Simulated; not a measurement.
# B2BrH3O: inputs that go wrong

Aim: try 3 inputs for B2BrH3O as typed, read how each ends, and find what has to change.

Method: the settings change from run to run; program: unnamed code, Gaussian basis.

### Step 1. The relaxed structure

The structure was relaxed beforehand with PBE0-D4 in a triple-zeta def2 set.

SMILES `BB(O)Br`, 7 atoms, charge 0, spin multiplicity 1.

Atoms are counted from 1 here; the program's logs count them from 0.

Bond lengths: B1–B2 1.660 Å, B1–H5 1.196 Å, B1–H6 1.196 Å, B2–O3 1.338 Å, B2–Br4 1.968 Å, O3–H7 0.963 Å. Angles: B2–B1–H5 121.0°, B2–B1–H6 121.0°, H5–B1–H6 117.6°, B1–B2–O3 132.3°, B1–B2–Br4 107.5°, O3–B2–Br4 120.2°, B2–O3–H7 114.5°.

As a file:

```
B    -0.62895    1.05363    0.11690
B     0.21802   -0.37068    0.01173
O     0.61977   -1.24975    0.93665
Br    0.62838   -0.67526   -1.88920
H    -1.81827    1.07489   -0.01063
H    -0.06217    2.10362    0.20325
H     1.10452   -2.00444    0.58551
```

### Step 2. Attempt 1

File in.yaml:

```yaml
crystal:
  periodic: [false, false, false]
  atoms:
    - {symbol: B, position_ang: [-1.278618, 1.983930, 0.272774]}
    - {symbol: B, position_ang: [0.499471, -0.724711, -0.015270]}
    - {symbol: O, position_ang: [1.210892, -2.364964, 1.769593]}
    - {symbol: Br, position_ang: [1.260885, -1.224585, -3.535533]}
    - {symbol: H, position_ang: [-3.447604, 1.973272, -0.136954]}
    - {symbol: H, position_ang: [-0.124841, 4.016481, 0.401548]}
    - {symbol: H, position_ang: [2.053063, -3.839428, 1.075704]}
basis:
  gaussian: {orbitals: STO-3G}
total_charge: 1
magnetization: {spin_polarized: true, initial_magnetization: 1}
hamiltonian: {xc: {name: HSE06}, dispersion: d4}
accuracy: high
scf: {lower_state_search: light}
```

The run is started by

```bash
$ dft run in.yaml --threads 2 --pin off --events-out ev --progress --plain --max-ram 4352MiB
```

The program printed:

```text
Functional definition: HSE06
  name "HSE06"
  cite "Heyd, Scuseria & Ernzerhof, J. Chem. Phys. 118, 8207 (2003) doi:10.1063/1.1564060"
  cite "Krukau, Vydrov, Izmaylov & Scuseria, J. Chem. Phys. 125, 224106 (2006) doi:10.1063/1.2404663"
  cite "Heyd & Scuseria, J. Chem. Phys. 120, 7274 (2004) doi:10.1063/1.1668634"
  cite "Ernzerhof & Perdew, J. Chem. Phys. 109, 3313 (1998) doi:10.1063/1.476928"
  cite "Perdew, Burke & Ernzerhof, Phys. Rev. Lett. 77, 3865 (1996) doi:10.1103/PhysRevLett.77.3865"
  parent pbe
  parameter a = 0.25
  parameter omega = 0.11/bohr
  # The whole range is PBE's own exchange, as in plane waves. The composition of these papers is wPBEh.
  exchange = pbe_x - a*pbe_x_sr(omega) + a*exact_x_sr(omega)
  correlation = pbe_c
488 factors; integrals over basis functions are off by at most 3.8e-8 eV
89 factors; integrals over basis functions are off by at most 7.3e-10 eV
mean field evaluation 1: about -72602.1423 eV, gradient 3.4e1 eV
mean field evaluation 2: about -71873.0433 eV, gradient 1.1e2 eV
mean field evaluation 4: about -72377.7064 eV, gradient 7.9e1 eV
mean field evaluation 8: about -72638.8212 eV, gradient 4.9e0 eV
mean field evaluation 16: about -72641.3238 eV, gradient 2.3e-1 eV
mean field evaluation 32: about -72641.3406 eV, gradient 1.5e-6 eV
mean field evaluation 64: about -72641.4350 eV, gradient 2.7e-2 eV
mean field evaluation 96: about -72640.9491 eV, gradient 4.8e-1 eV
mean field evaluation 128: about -72637.1156 eV, gradient 6.3e0 eV
mean field evaluation 160: about -72641.4066 eV, gradient 3.8e-1 eV
mean field evaluation 192: about -72641.5363 eV, gradient 1.7e-4 eV
mean field evaluation 224: about -72641.5379 eV, gradient 2.1e-8 eV
mean field evaluation 256: about -72641.3624 eV, gradient 5.6e-2 eV
mean field evaluation 288: about -72641.0814 eV, gradient 2.8e0 eV
mean field evaluation 320: about -72639.4643 eV, gradient 4.4e0 eV
mean field -72641.54841585 eV, -2669.5276660723 hartree, gradient 4.3e-8 eV, S^2 3.172556; 22 other end points of the search recorded, 0 dependent functions left out
reference -72641.54841917 eV, -2669.5276661945 hartree; 28, 27 occupied and 8, 9 virtual orbitals, 488 factors
Total energy: -72641.61926287 eV, -2669.5302696524 hartree
```

Run time: 84 s. Hardware: 2 threads of Arm Neoverse V1, shared host.

Diagnosis: It ended without an error, which proves nothing about the input. The coordinates are in bohr but typed as ångström. The shortest distance is 1.83 Å (O3–H7), against 0.96 Å in the relaxed molecule. It also asks for charge 1 and multiplicity 2, another species or state than the molecule above. Its energy is no property of the relaxed molecule. Cure: take the coordinates from the file in ångström, and set charge and spin to those of the species named.

### Step 3. Attempt 2

File in.yaml:

```yaml
crystal:
  periodic: [true, true, true]
  atoms:
    - {symbol: B, position_ang: [-0.641547, 1.030475, 0.142931]}
    - {symbol: B, position_ang: [0.261445, -0.348638, -0.012025]}
    - {symbol: O, position_ang: [0.578118, -1.263615, 0.903575]}
    - {symbol: Br, position_ang: [0.620832, -0.704872, -1.858876]}
    - {symbol: H, position_ang: [-1.788099, 1.034278, -0.011962]}
    - {symbol: H, position_ang: [-0.030782, 2.115961, 0.185456]}
    - {symbol: H, position_ang: [1.160845, -1.999749, 0.571673]}
basis:
  gaussian: {orbitals: STO-3G}
total_charge: -1
magnetization: {spin_polarized: true, initial_magnetization: 1}
hamiltonian: {xc: {name: PBE}}
output: {forces: true}
```

Launched as before.

The program printed:

```text
Error: YAML parse error: error: line 2 column 3: crystal: missing field `lattice` (a structure is typed as `lattice` and `atoms`, a molecule's as `atoms` in Å alone, or read from a run's directory, `checkpoint`)
 --> <input>:2:3
  |
1 | crystal:
2 |   periodic: [true, true, true]
  |   ^ crystal: missing field `lattice` (a structure is typed as `lattice` and `atoms`, a molecule's as `atoms` in Å alone, or read from a run's directory, `checkpoint`)
3 |   atoms:
4 |     - {symbol: B, position_ang: [-0.641547, 1.030475, 0.142931]}
  |
```

It took 0.05 s on 2 threads of Arm Neoverse V1, shared host.

**Diagnosis.** Refused before any calculation. The molecule is marked periodic without a cell. It also asks for charge -1 and multiplicity 2, another species or state than the molecule above. Its coordinates are also moved off the relaxed structure. Fix: set periodic to false, or give a lattice, and set charge and spin to those of the species named.

### Step 4. Attempt 3

File in.yaml:

```yaml
crystal:
  periodic: [false, false, false]
  atoms:
    - {symbol: B, position_ang: [-0.628952, 1.053632, 0.116899]}
    - {symbol: B, position_ang: [0.218021, -0.370679, 0.011727]}
    - {symbol: O, position_ang: [0.619772, -1.249751, 0.936650]}
    - {symbol: Br, position_ang: [0.628380, -0.675262, -1.889202]}
    - {symbol: H, position_ang: [-1.818271, 1.074889, -0.010629]}
    - {symbol: H, position_ang: [-0.062167, 2.103615, 0.203248]}
    - {symbol: H, position_ang: [1.104516, -2.004444, 0.585507]}
basis:
  gaussian: {orbitals: def2-SVPD}
hamiltonian: {xc: {name: B2PLYP}, dispersion: d2}
accuracy: high
```

Same command.

The program printed:

```text
Error: YAML parse error: error: line 13 column 47: hamiltonian.dispersion: `d2` is not `none`, `rvv10`, `d3bj`, `d3bjatm`, `d4` or a map `{method: …, s8: …, a1: …, a2_bohr: …}` (numbers without units, a2 in bohr) or `{method: …, functional: …}`
  --> <input>:13:47
   |
11 | basis:
12 |   gaussian: {orbitals: def2-SVPD}
13 | hamiltonian: {xc: {name: B2PLYP}, dispersion: d2}
   |                                               ^ hamiltonian.dispersion: `d2` is not `none`, `rvv10`, `d3bj`, `d3bjatm`, `d4` or a map `{method: …, s8: …, a1: …, a2_bohr: …}` (numbers without units, a2 in bohr) or `{method: …, functional: …}`
14 | accuracy: high
   |
```

It took 0.05 s on 2 threads of Arm Neoverse V1, shared host.

**Diagnosis.** Refused before any calculation. d2 isn't among the dispersion terms that the program offers. Fix: name d3bj, d3bjatm, d4 or rvv10, or leave the key out.

### Step 5. How the tries ended

```csv
attempt,level,ended,cause,time
1,HSE06/STO-3G,converged,the coordinates are in bohr but typed as ångström,84 s
2,PBE/STO-3G,refused,the molecule is marked periodic without a cell,0.05 s
3,B2PLYP/def2-SVPD,refused,d2 isn't among the dispersion terms that the program offers,0.05 s
```

1 converged, 2 refused. A refusal costs next to no computing time. The dangerous case is the input that converges on a wrong geometry, charge, spin, basis or grid: often only a look at the input shows it.
